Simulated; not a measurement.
# Al2O3: a line through a two-coordinate scan, part 2 of 2

One line of a two-coordinate grid on Al2O3 (P-6m2, No. 187; 5 atoms in the cell): lattice constant c is varied, at lattice constant a (and b) = 2.906 Å.

DFT LDA+D3(BJ), scalar-relativistic, plane waves, PAW. The steps go on from the part before.

**6. Point (2.906 Å, 6.939 Å)**

input.yaml

```yaml
crystal:
  lattice:
    - [2.9063, 0.0, 0.0]
    - [-1.45315, 2.516929631, 0.0]
    - [0.0, 0.0, 6.9394466791]
  atoms:
    - { symbol: Al, position: [0.0, 0.0, 0.1965910739] }
    - { symbol: Al, position: [0.0, 0.0, 0.8034089261] }
    - { symbol: O, position: [0.3333333333, 0.6666666667, 0.2931479054] }
    - { symbol: O, position: [0.6666666667, 0.3333333333, 0.0] }
    - { symbol: O, position: [0.3333333333, 0.6666666667, 0.7068520946] }
basis:
  ecutwfc: 520.0
kpoints:
  mp_grid: { grid: [9, 9, 4] }
hamiltonian:
  xc: lda
  dispersion: d3bj
scf:
  occupations: { method: gaussian, width: 0.05 }
output:
  forces: true
  stress: true
  eigenvalues: true
```

Command:

```console
dft run input.yaml --threads 1 --pin off --max-ram 2048MiB --backend cpu --events-out ev --progress --plain --runs-dir out
```

The log of the run:

```text
Warning: the engine holds no damping parameters fitted to this dispersion correction and functional, so the run takes those fitted to pbe (hamiltonian.dispersion, under Limitations)
Warning: RAYON_NUM_THREADS=1 ignored (pool sized by the plan → 1); use --threads N
[... 7 set-up lines as earlier in the session ...]
Crystal: 5 atoms, lattice volume = 50.762 Å³
Basis set: ecut = 520 eV, 1369 PW (Γ)
Bands: 17, of which v1, the nominal top of the filled ones, is band 12 counted from 1 (11 counted from 0)
[... 1 set-up line as earlier in the session ...]
Space group: P-6m2 (ITA 187), of the structure as read, at distance tolerance 3.7e-5 Å
k-points: 36 of 324 (time reversal used)
[... 10 set-up lines as earlier in the session ...]
SCF iter   1: F=—  HF=-2699.487677 eV  |F-HF|=—  |Δ(HF+E_count)|=         —  Δρ=1.38e-2  dr2=8.70e-2  ethr=1.77e-3  ⟨swp⟩=6.1  Hψ=3676  notcnv=0
preconditioner: auto → none  [insulator: Δε(μ)=3.844 eV  Ē_g=15.778 eV  σ=0.050 eV  W_gap=1.00  n_scr=4 (ndim 8)  ℏωp=25.5 eV  f_vac=0.062  D(μ)=0.00/eV (n_scr^D=0)  ε∞_Penn≈3.6]
SCF iter   2: F=—  HF=-2699.466837 eV  |F-HF|=—  |Δ(HF+E_count)|=   2.08e-2  Δρ=7.37e-3  dr2=1.54e-2  ethr=3.62e-4  ⟨swp⟩=2.6  Hψ=1416  notcnv=0  defer=36
SCF iter   3: F=—  HF=-2699.462068 eV  |F-HF|=—  |Δ(HF+E_count)|=   4.77e-3  Δρ=1.83e-3  dr2=7.72e-4  ethr=6.41e-5  ⟨swp⟩=2.0  Hψ=1071  notcnv=0
automatic band count: iteration 3 solves 16 bands in place of 17: the levels show a gap, and the empty bands left out lie too high to hold charge; the band table lists the bands solved (type scf.n_extra_bands for more)
SCF iter   4: F=—  HF=-2699.461896 eV  |F-HF|=—  |Δ(HF+E_count)|=   1.72e-4  Δρ=1.06e-3  dr2=4.62e-4  ethr=3.22e-6  ⟨swp⟩=2.0  Hψ=902  notcnv=0
SCF iter   5: F=—  HF=-2699.461782 eV  |F-HF|=—  |Δ(HF+E_count)|=   1.14e-4  Δρ=1.42e-4  dr2=5.90e-6  ethr=1.92e-6  ⟨swp⟩=2.3  Hψ=868  notcnv=0
SCF iter   6: F=—  HF=-2699.461782 eV  |F-HF|=—  |Δ(HF+E_count)|=   5.66e-8  Δρ=4.43e-5  dr2=4.29e-7  ethr=2.46e-8  ⟨swp⟩=2.2  Hψ=954  notcnv=0
SCF iter   7: F=-2699.461782 eV  HF=-2699.461782 eV  |F-HF|=4.68e-9  |Δ(HF+E_count)|=   5.58e-9  Δρ=8.49e-6  dr2=1.39e-8  ethr=4.17e-10  ⟨swp⟩=6.0  Hψ=2823  notcnv=0
SCF 1 converged in 7 iterations: F = -2699.461782 eV  dr2 = 1.39e-8
SCF converged after 7 iterations
Free energy (F): -2699.461782 eV
Harris-Foulkes:  -2699.461782 eV  (|F-HF|=4.68e-9)
Internal energy: -2699.461782 eV  (E = F + TS)
E sigma→0 (E₀):  -2699.461782 eV
Fermi energy:    7.360574 eV
--- Per-component energies (eV) ---
  E_band       = -27.112288
  E_kinetic    = 580.760048
  E_local      = -1247.112079  (includes V_loc(G=0)·N_el)
  E_nonlocal   = 169.767040
  E_hartree    = 466.153551
  E_xc         = -299.705749
  E_vxc        = -342.970563  (∫ρ·V_xc dr)
  E_paw        = -1329.292040  (= ΣΔE_a)
  E_vpaw       = -119.866982  (= ΣTr[D̂ρ^β])
  E_aug_tail   = 0.002281  (compensation charges beyond the density's cutoff)
  E_ewald      = -1039.445080
  E_disp       = -0.991952  (pairwise vdW)
  E_core_change = 0.402198  (= ΣΔE_core)
  E_smearing   = -0.000000  (= −TS)
  E_closure    = -0.000000  (closes the sum)
  Σ components = -2699.461782   (vs F -2699.461782, Δ=0.00e0)
--- Forces (eV/Å), atoms counted from 1 ---
  atom   1  Al     0.00000000    -0.00000000     0.59377508
  atom   2  Al    -0.00000000    -0.00000000    -0.59377508
  atom   3  O      0.00000000     0.00000000    -0.65611099
  atom   4  O      0.00000000    -0.00000000     0.00000000
  atom   5  O      0.00000000     0.00000000     0.65611099
  max |Σ_I F_I| component: 2.04e-16 eV/Å
--- Stress (GPa, compression-positive) ---
      -17.748259       0.000000       0.000000
        0.000000     -17.748259       0.000000
        0.000000       0.000000      -2.911996
  P = ⅓ Tr σ = -12.8028 GPa (-128.028 kbar)
--- Band table (eV; the first three rows and the last of 36) ---
  k-point 0: bands = ["-13.6132", "-12.2589", "-11.2320", "0.1690", "2.3987", "3.3368", "3.3368", "3.7539", "3.7539", "4.2245", "4.2245", "5.3168", "9.3263", "12.2228", "13.3209", "17.2853"]
  k-point 1: bands = ["-13.5938", "-12.3284", "-11.1736", "-0.0096", "2.8519", "3.3522", "3.3522", "3.7237", "3.7237", "4.2394", "4.2394", "4.9004", "9.6145", "12.1113", "13.1620", "17.5183"]
  k-point 2: bands = ["-13.5733", "-12.3937", "-11.1206", "-0.1573", "3.3698", "3.3698", "3.5393", "3.6926", "3.6926", "4.2348", "4.2530", "4.2530", "9.9250", "11.9368", "13.0425", "17.6936"]
  k-point 35: bands = ["-11.4278", "-11.1377", "-11.0799", "-0.7567", "-0.2104", "0.6854", "0.8619", "1.3147", "2.2150", "3.5545", "3.6133", "5.3563", "14.0597", "14.2308", "15.7305", "16.1775"]
```

It took 3.7 s on 1 thread of Intel Xeon Platinum 8259CL at 2.50GHz (Skylake/Cascade Lake), shared host; peak memory 0.38 GiB.

Energy on the map's scale: 34 meV/atom.

**7. The run at (2.906 Å, 7.096 Å)**

input.yaml, as its differences from that of step 6:

```diff
@@ -4,3 +4,3 @@
     - [-1.45315, 2.516929631, 0.0]
-    - [0.0, 0.0, 6.9394466791]
+    - [0.0, 0.0, 7.0956]
   atoms:
```

Command:

```console
dft run input.yaml --threads 1 --pin off --max-ram 2048MiB --backend cpu --events-out ev --progress --plain --runs-dir out
```

The log of the run:

```text
Warning: the engine holds no damping parameters fitted to this dispersion correction and functional, so the run takes those fitted to pbe (hamiltonian.dispersion, under Limitations)
Warning: RAYON_NUM_THREADS=1 ignored (pool sized by the plan → 1); use --threads N
[... 7 set-up lines as earlier in the session ...]
Crystal: 5 atoms, lattice volume = 51.904 Å³
Basis set: ecut = 520 eV, 1395 PW (Γ)
Bands: 17, of which v1, the nominal top of the filled ones, is band 12 counted from 1 (11 counted from 0)
[... 2 set-up lines as earlier in the session ...]
k-points: 36 of 324 (time reversal used)
[... 10 set-up lines as earlier in the session ...]
SCF iter   1: F=—  HF=-2699.445258 eV  |F-HF|=—  |Δ(HF+E_count)|=         —  Δρ=1.38e-2  dr2=9.00e-2  ethr=1.77e-3  ⟨swp⟩=6.1  Hψ=3661  notcnv=0
preconditioner: auto → none  [insulator: Δε(μ)=3.902 eV  Ē_g=15.612 eV  σ=0.050 eV  W_gap=1.00  n_scr=4 (ndim 8)  ℏωp=25.3 eV  f_vac=0.071  D(μ)=0.00/eV (n_scr^D=0)  ε∞_Penn≈3.6]
SCF iter   2: F=—  HF=-2699.424055 eV  |F-HF|=—  |Δ(HF+E_count)|=   2.12e-2  Δρ=7.54e-3  dr2=1.68e-2  ethr=3.75e-4  ⟨swp⟩=2.6  Hψ=1422  notcnv=0  defer=36
SCF iter   3: F=—  HF=-2699.418917 eV  |F-HF|=—  |Δ(HF+E_count)|=   5.14e-3  Δρ=1.84e-3  dr2=8.28e-4  ethr=7.01e-5  ⟨swp⟩=2.0  Hψ=1053  notcnv=0
automatic band count: iteration 3 solves 16 bands in place of 17: the levels show a gap, and the empty bands left out lie too high to hold charge; the band table lists the bands solved (type scf.n_extra_bands for more)
SCF iter   4: F=—  HF=-2699.418727 eV  |F-HF|=—  |Δ(HF+E_count)|=   1.90e-4  Δρ=1.05e-3  dr2=4.54e-4  ethr=3.45e-6  ⟨swp⟩=2.1  Hψ=933  notcnv=0
SCF iter   5: F=—  HF=-2699.418615 eV  |F-HF|=—  |Δ(HF+E_count)|=   1.12e-4  Δρ=1.60e-4  dr2=7.41e-6  ethr=1.89e-6  ⟨swp⟩=2.2  Hψ=862  notcnv=0
SCF iter   6: F=—  HF=-2699.418611 eV  |F-HF|=—  |Δ(HF+E_count)|=   3.82e-6  Δρ=4.51e-5  dr2=4.26e-7  ethr=3.09e-8  ⟨swp⟩=2.1  Hψ=934  notcnv=0
SCF iter   7: F=-2699.418612 eV  HF=-2699.418612 eV  |F-HF|=2.55e-9  |Δ(HF+E_count)|=   1.93e-8  Δρ=8.41e-6  dr2=1.28e-8  ethr=4.17e-10  ⟨swp⟩=5.9  Hψ=2791  notcnv=0
SCF 1 converged in 7 iterations: F = -2699.418612 eV  dr2 = 1.28e-8
SCF converged after 7 iterations
Free energy (F): -2699.418612 eV
Harris-Foulkes:  -2699.418612 eV  (|F-HF|=2.55e-9)
Internal energy: -2699.418612 eV  (E = F + TS)
E sigma→0 (E₀):  -2699.418612 eV
Fermi energy:    7.021376 eV
--- Per-component energies (eV) ---
  E_band       = -32.575838
  E_kinetic    = 579.137823
  E_local      = -1265.523989  (includes V_loc(G=0)·N_el)
  E_nonlocal   = 169.481884
  E_hartree    = 473.131518
  E_xc         = -299.247591
  E_vxc        = -342.395050  (∫ρ·V_xc dr)
  E_paw        = -1328.986617  (= ΣΔE_a)
  E_vpaw       = -119.542727  (= ΣTr[D̂ρ^β])
  E_aug_tail   = 0.002311  (compensation charges beyond the density's cutoff)
  E_ewald      = -1026.846377
  E_disp       = -0.969771  (pairwise vdW)
  E_core_change = 0.402198  (= ΣΔE_core)
  E_smearing   = -0.000000  (= −TS)
  E_closure    = -0.000000  (closes the sum)
  Σ components = -2699.418612   (vs F -2699.418612, Δ=0.00e0)
--- Forces (eV/Å), atoms counted from 1 ---
  atom   1  Al     0.00000000    -0.00000000     0.35248820
  atom   2  Al    -0.00000000    -0.00000000    -0.35248820
  atom   3  O     -0.00000000     0.00000000    -0.90122440
  atom   4  O     -0.00000000    -0.00000000     0.00000000
  atom   5  O     -0.00000000     0.00000000     0.90122440
  max |Σ_I F_I| component: 2.04e-16 eV/Å
--- Stress (GPa, compression-positive) ---
      -18.223824       0.000000       0.000000
        0.000000     -18.223824       0.000000
        0.000000       0.000000      -9.095680
  P = ⅓ Tr σ = -15.1811 GPa (-151.811 kbar)
--- Band table (eV; the first three rows and the last of 36) ---
  k-point 0: bands = ["-13.7131", "-12.5410", "-11.4985", "-0.1263", "2.1215", "3.1823", "3.1823", "3.4906", "3.4906", "4.0646", "4.0646", "4.9447", "9.0179", "11.9861", "12.8395", "16.7679"]
  k-point 1: bands = ["-13.6947", "-12.5989", "-11.4526", "-0.2819", "2.5357", "3.1975", "3.1975", "3.4664", "3.4664", "4.0736", "4.0736", "4.5544", "9.3002", "11.8087", "12.7629", "16.9330"]
  k-point 2: bands = ["-13.6751", "-12.6545", "-11.4101", "-0.4128", "3.1393", "3.2155", "3.2155", "3.4398", "3.4398", "3.9639", "4.0823", "4.0823", "9.6104", "11.5702", "12.7163", "17.0472"]
  k-point 35: bands = ["-11.5153", "-11.4084", "-11.3595", "-0.8208", "-0.3802", "0.5995", "0.6051", "1.0084", "1.9316", "3.2928", "3.3265", "4.9813", "13.6838", "13.8469", "15.1372", "15.9670"]
```

Run time: 4.1 s. Hardware: 1 thread of Intel Xeon Platinum 8259CL at 2.50GHz (Skylake/Cascade Lake), shared host; peak memory 0.39 GiB.

Energy on the map's scale: 43 meV/atom.

**8. The run at (2.906 Å, 7.252 Å)**

input.yaml, as its differences from that of step 7:

```diff
@@ -4,3 +4,3 @@
     - [-1.45315, 2.516929631, 0.0]
-    - [0.0, 0.0, 7.0956]
+    - [0.0, 0.0, 7.2517]
   atoms:
```

Command:

```console
dft run input.yaml --threads 1 --pin off --max-ram 2048MiB --backend cpu --events-out ev --progress --plain --runs-dir out
```

The log of the run:

```text
[... 34 lines left out ...]
SCF 1 converged in 7 iterations: F = -2699.333479 eV  dr2 = 1.22e-8
SCF converged after 7 iterations
Free energy (F): -2699.333479 eV
Harris-Foulkes:  -2699.333479 eV  (|F-HF|=1.09e-9)
Internal energy: -2699.333479 eV  (E = F + TS)
E sigma→0 (E₀):  -2699.333479 eV
Fermi energy:    6.687439 eV
--- Per-component energies (eV) ---
  E_band       = -37.758248
  E_kinetic    = 577.584842
  E_local      = -1283.797149  (includes V_loc(G=0)·N_el)
  E_nonlocal   = 169.218158
  E_hartree    = 480.149535
  E_xc         = -298.806660
  E_vxc        = -341.840395  (∫ρ·V_xc dr)
  E_paw        = -1328.689252  (= ΣΔE_a)
  E_vpaw       = -119.226115  (= ΣTr[D̂ρ^β])
  E_aug_tail   = 0.002307  (compensation charges beyond the density's cutoff)
  E_ewald      = -1014.448951
  E_disp       = -0.948506  (pairwise vdW)
  E_core_change = 0.402198  (= ΣΔE_core)
  E_smearing   = -0.000000  (= −TS)
  E_closure    = -0.000000  (closes the sum)
  Σ components = -2699.333479   (vs F -2699.333479, Δ=0.00e0)
--- Forces (eV/Å), atoms counted from 1 ---
  atom   1  Al     0.00000000    -0.00000000     0.14450265
  atom   2  Al     0.00000000    -0.00000000    -0.14450265
  atom   3  O      0.00000000     0.00000000    -1.14514823
  atom   4  O      0.00000000    -0.00000000     0.00000000
  atom   5  O      0.00000000     0.00000000     1.14514823
  max |Σ_I F_I| component: 2.41e-16 eV/Å
--- Stress (GPa, compression-positive) ---
      -18.521634       0.000000       0.000000
        0.000000     -18.521634       0.000000
        0.000000       0.000000     -14.702632
  P = ⅓ Tr σ = -17.2486 GPa (-172.486 kbar)
--- Band table (eV; the first three rows and the last of 36) ---
  k-point 0: bands = ["-13.8125", "-12.8120", "-11.7424", "-0.4032", "1.8466", "3.0130", "3.0130", "3.2384", "3.2384", "3.9399", "3.9399", "4.5885", "8.7041", "11.7643", "12.3742", "16.2771"]
  k-point 1: bands = ["-13.7949", "-12.8602", "-11.7067", "-0.5393", "2.2240", "3.0273", "3.0273", "3.2190", "3.2190", "3.9451", "3.9451", "4.2241", "8.9799", "11.5019", "12.4004", "16.3739"]
  k-point 2: bands = ["-13.7761", "-12.9075", "-11.6733", "-0.6554", "2.7525", "3.0449", "3.0449", "3.1964", "3.1964", "3.7013", "3.9501", "3.9501", "9.2878", "11.2085", "12.4204", "16.4324"]
  k-point 35: bands = ["-11.6704", "-11.6291", "-11.5903", "-0.8833", "-0.5432", "0.3564", "0.5265", "0.7169", "1.6741", "3.0366", "3.0599", "4.6253", "13.1486", "13.6283", "14.5602", "15.7818"]
```

Wall time 3.7 s (1 thread of Intel Xeon Platinum 8259CL at 2.50GHz (Skylake/Cascade Lake), shared host); peak memory 0.39 GiB.

Energy on the map's scale: 60 meV/atom.

**9. The run at (2.906 Å, 7.408 Å)**

input.yaml, as its differences from that of step 8:

```diff
@@ -4,3 +4,3 @@
     - [-1.45315, 2.516929631, 0.0]
-    - [0.0, 0.0, 7.2517]
+    - [0.0, 0.0, 7.4079]
   atoms:
@@ -24 +24,5 @@
   eigenvalues: true
+  write_density: true
+  write_potential: true
+  elf: true
+  volumetric_format: npy
```

Command:

```console
dft run input.yaml --threads 1 --pin off --max-ram 2048MiB --backend cpu --events-out ev --progress --plain --runs-dir out
```

The log of the run:

```text
[... 33 lines left out ...]
SCF 1 converged in 7 iterations: F = -2699.210159 eV  dr2 = 1.19e-8
SCF converged after 7 iterations
Free energy (F): -2699.210159 eV
Harris-Foulkes:  -2699.210159 eV  (|F-HF|=3.57e-10)
Internal energy: -2699.210159 eV  (E = F + TS)
E sigma→0 (E₀):  -2699.210159 eV
Fermi energy:    6.358202 eV
--- Per-component energies (eV) ---
  E_band       = -42.682914
  E_kinetic    = 576.093618
  E_local      = -1301.955363  (includes V_loc(G=0)·N_el)
  E_nonlocal   = 168.974318
  E_hartree    = 487.210857
  E_xc         = -298.380827
  E_vxc        = -341.303940  (∫ρ·V_xc dr)
  E_paw        = -1328.399223  (= ΣΔE_a)
  E_vpaw       = -118.916451  (= ΣTr[D̂ρ^β])
  E_aug_tail   = 0.002218  (compensation charges beyond the density's cutoff)
  E_ewald      = -1002.229854
  E_disp       = -0.928101  (pairwise vdW)
  E_core_change = 0.402198  (= ΣΔE_core)
  E_smearing   = -0.000000  (= −TS)
  E_closure    = 0.000000  (closes the sum)
  Σ components = -2699.210159   (vs F -2699.210159, Δ=0.00e0)
--- Forces (eV/Å), atoms counted from 1 ---
  atom   1  Al     0.00000000    -0.00000000    -0.03287762
  atom   2  Al    -0.00000000    -0.00000000     0.03287762
  atom   3  O      0.00000000     0.00000000    -1.38658003
  atom   4  O      0.00000000    -0.00000000     0.00000000
  atom   5  O     -0.00000000     0.00000000     1.38658003
  max |Σ_I F_I| component: 2.59e-16 eV/Å
--- Stress (GPa, compression-positive) ---
      -18.665804       0.000000       0.000000
        0.000000     -18.665804       0.000000
        0.000000       0.000000     -19.800377
  P = ⅓ Tr σ = -19.0440 GPa (-190.440 kbar)
--- Band table (eV; the first three rows and the last of 36) ---
  k-point 0: bands = ["-13.9143", "-13.0725", "-11.9627", "-0.6639", "1.5738", "2.8315", "2.8315", "2.9965", "2.9965", "3.8459", "3.8459", "4.2469", "8.3848", "11.5552", "11.9232", "15.8121", "16.7818"]
  k-point 1: bands = ["-13.8975", "-13.1127", "-11.9355", "-0.7833", "1.9164", "2.8443", "2.8443", "2.9809", "2.9809", "3.8488", "3.8488", "3.9085", "8.6532", "11.1846", "12.0765", "15.8392", "17.0571"]
  k-point 2: bands = ["-13.8794", "-13.1529", "-11.9095", "-0.8864", "2.3778", "2.8607", "2.8607", "2.9618", "2.9618", "3.4461", "3.8516", "3.8516", "8.9560", "10.8517", "12.1513", "15.8476", "17.4749"]
  k-point 35: bands = ["-11.9241", "-11.8892", "-11.6543", "-0.9474", "-0.7004", "0.1155", "0.4391", "0.4639", "1.4428", "2.7857", "2.8128", "4.2874", "12.6312", "13.4016", "13.9990", "15.6131", "15.6337"]
```

Run time: 5.8 s. Hardware: 1 thread of Intel Xeon Platinum 8259CL at 2.50GHz (Skylake/Cascade Lake), shared host; peak memory 0.4 GiB.

Density in a lattice plane of the grid's cell (edges 2.91 and 7.41 Å, at 0.667 of the third edge), which holds O.

Ten even steps from '0' (0.01 e/Å³) to '9' (7.11 e/Å³):
```
0000000000
0000000000
0000000000
0011110000
0147631000
0269941000
0135520000
0000000000
0000000000
0000000000
0000000000
0000000000
0135520000
0269941000
0147631000
0011110000
0000000000
0000000000
0000000000
0000000000
```
Columns run along the first of these edges and rows up along the second, over one cell in 10 and 20 even steps from the bottom left corner. Atoms in the plane (fractional): O at (0.33, 0.29), O at (0.33, 0.71).

ELF in the same plane.

Ten even steps from '0' (0.00) to '9' (0.84):
```
5200013688
3100001465
2245432222
4788887311
7996799512
7984599612
6999998401
3799986200
0234431000
0000000000
0234431000
3799986200
6999998401
7984599612
7996799512
4788887311
2245432222
3100001465
5200013688
6300014798
```
Columns run along the first of these edges and rows up along the second, over one cell in 10 and 20 even steps from the bottom left corner. Atoms in the plane (fractional): O at (0.33, 0.29), O at (0.33, 0.71).

Both are smooth fields of the valence electrons: close to the nuclei they are not physical.

The highest ELF values outside the cores: 0.87 beside O, off the lines to its neighbours, 0.6 Å from O; 0.87 on the O–Al line, 0.7 Å from O; 0.83 in the shell around O, 0.7 Å from O.

On the map this point reads 84 meV/atom.

**10. Point (2.906 Å, 7.564 Å)**

input.yaml, as its differences from that of step 9:

```diff
@@ -4,3 +4,3 @@
     - [-1.45315, 2.516929631, 0.0]
-    - [0.0, 0.0, 7.4079]
+    - [0.0, 0.0, 7.564]
   atoms:
```

Command:

```console
dft run input.yaml --threads 1 --pin off --max-ram 2048MiB --backend cpu --events-out ev --progress --plain --runs-dir out
```

The log of the run:

```text
[... 33 lines left out ...]
SCF 1 converged in 7 iterations: F = -2699.052268 eV  dr2 = 1.39e-8
SCF converged after 7 iterations
Free energy (F): -2699.052268 eV
Harris-Foulkes:  -2699.052268 eV  (|F-HF|=8.41e-10)
Internal energy: -2699.052268 eV  (E = F + TS)
E sigma→0 (E₀):  -2699.052268 eV
Fermi energy:    6.036096 eV
--- Per-component energies (eV) ---
  E_band       = -47.360548
  E_kinetic    = 574.660549
  E_local      = -1319.980748  (includes V_loc(G=0)·N_el)
  E_nonlocal   = 168.749550
  E_hartree    = 494.302419
  E_xc         = -297.969059
  E_vxc        = -340.784403  (∫ρ·V_xc dr)
  E_paw        = -1328.116505  (= ΣΔE_a)
  E_vpaw       = -118.613775  (= ΣTr[D̂ρ^β])
  E_aug_tail   = 0.002360  (compensation charges beyond the density's cutoff)
  E_ewald      = -990.194480
  E_disp       = -0.908551  (pairwise vdW)
  E_core_change = 0.402198  (= ΣΔE_core)
  E_smearing   = -0.000000  (= −TS)
  E_closure    = 0.000000  (closes the sum)
  Σ components = -2699.052268   (vs F -2699.052268, Δ=0.00e0)
--- Forces (eV/Å), atoms counted from 1 ---
  atom   1  Al     0.00000000    -0.00000000    -0.18156879
  atom   2  Al    -0.00000000    -0.00000000     0.18156879
  atom   3  O      0.00000000     0.00000000    -1.62406082
  atom   4  O     -0.00000000     0.00000000     0.00000000
  atom   5  O     -0.00000000     0.00000000     1.62406082
  max |Σ_I F_I| component: 1.48e-16 eV/Å
--- Stress (GPa, compression-positive) ---
      -18.677159       0.000000       0.000000
        0.000000     -18.677159       0.000000
        0.000000       0.000000     -24.434500
  P = ⅓ Tr σ = -20.5963 GPa (-205.963 kbar)
--- Band table (eV; the first three rows and the last of 36) ---
  k-point 0: bands = ["-14.0212", "-13.3228", "-12.1579", "-0.9094", "1.3036", "2.6429", "2.6429", "2.7648", "2.7648", "3.7766", "3.7766", "3.9199", "8.0612", "11.3566", "11.4856", "15.3728", "16.1824"]
  k-point 1: bands = ["-14.0051", "-13.3563", "-12.1375", "-1.0145", "1.6133", "2.6538", "2.6538", "2.7523", "2.7523", "3.6070", "3.7782", "3.7782", "8.3211", "10.8549", "11.7904", "15.3290", "16.4954"]
  k-point 2: bands = ["-13.9876", "-13.3904", "-12.1179", "-1.1063", "2.0154", "2.6686", "2.6686", "2.7361", "2.7361", "3.1985", "3.7797", "3.7797", "8.6161", "10.5003", "11.9055", "15.2924", "16.9120"]
  k-point 35: bands = ["-12.1692", "-12.1397", "-11.7086", "-1.0161", "-0.8527", "-0.1173", "0.1745", "0.4098", "1.2388", "2.5403", "2.5850", "3.9676", "12.1352", "13.1655", "13.4548", "15.0766", "15.4565"]
```

It took 5.8 s on 1 thread of Intel Xeon Platinum 8259CL at 2.50GHz (Skylake/Cascade Lake), shared host; peak memory 0.39 GiB.

On the map this point reads 116 meV/atom.

**11. What came out**

The summary covers parts 1 to 2.

| lattice constant c (Å) | step | energy (meV/atom) | slope (meV/atom per Å) | pressure (GPa) | band gap on the k-mesh (eV) | largest force on an atom (eV/Å) |
| --- | --- | --- | --- | --- | --- | --- |
| 6.315 | – | 103 | −267 | 0.8 | 3.47 | 1.96 |
| 6.471 | 3 | 68 | −182 | −3.4 | 3.62 | 1.55 |
| 6.627 | 4 | 46 | −105 | −6.9 | 3.75 | 1.19 |
| 6.783 | 5 | 35 | −36 | −10.1 | 3.85 | 0.87 |
| 6.939 | 6 | 34 | 27 | −12.8 | 3.93 | 0.66 |
| 7.096 | 7 | 43 | 83 | −15.2 | 3.99 | 0.90 |
| 7.252 | 8 | 60 | 134 | −17.2 | 4.03 | 1.15 |
| 7.408 | 9 | 84 | 181 | −19.0 | 4.05 | 1.39 |
| 7.564 | 10 | 116 | 223 | −20.6 | 4.05 | 1.62 |

Energies count from the relaxed crystal. Rows without a step come from runs not printed here or follow by symmetry. Slopes come from the forces (and the stress, where the cell changes), not from differences of energies.

**Reading.** The lowest point of the line is at 6.939 Å, 34 meV/atom from the zero. Energies and slopes round the minimum, fitted together, put the minimum at 6.8707 Å, with a curvature of about 400 meV/atom per Å². The highest point computed, at 7.564 Å, lies 82 meV/atom above the lowest. This is one cut through a surface in two coordinates; the map's lowest point lies off it. With the other coordinates free, the energies away from the reference would be the same or lower.

The gaps are Kohn-Sham values of a semilocal functional, not quasiparticle or optical gaps. Such gaps usually fall short of the measured ones.
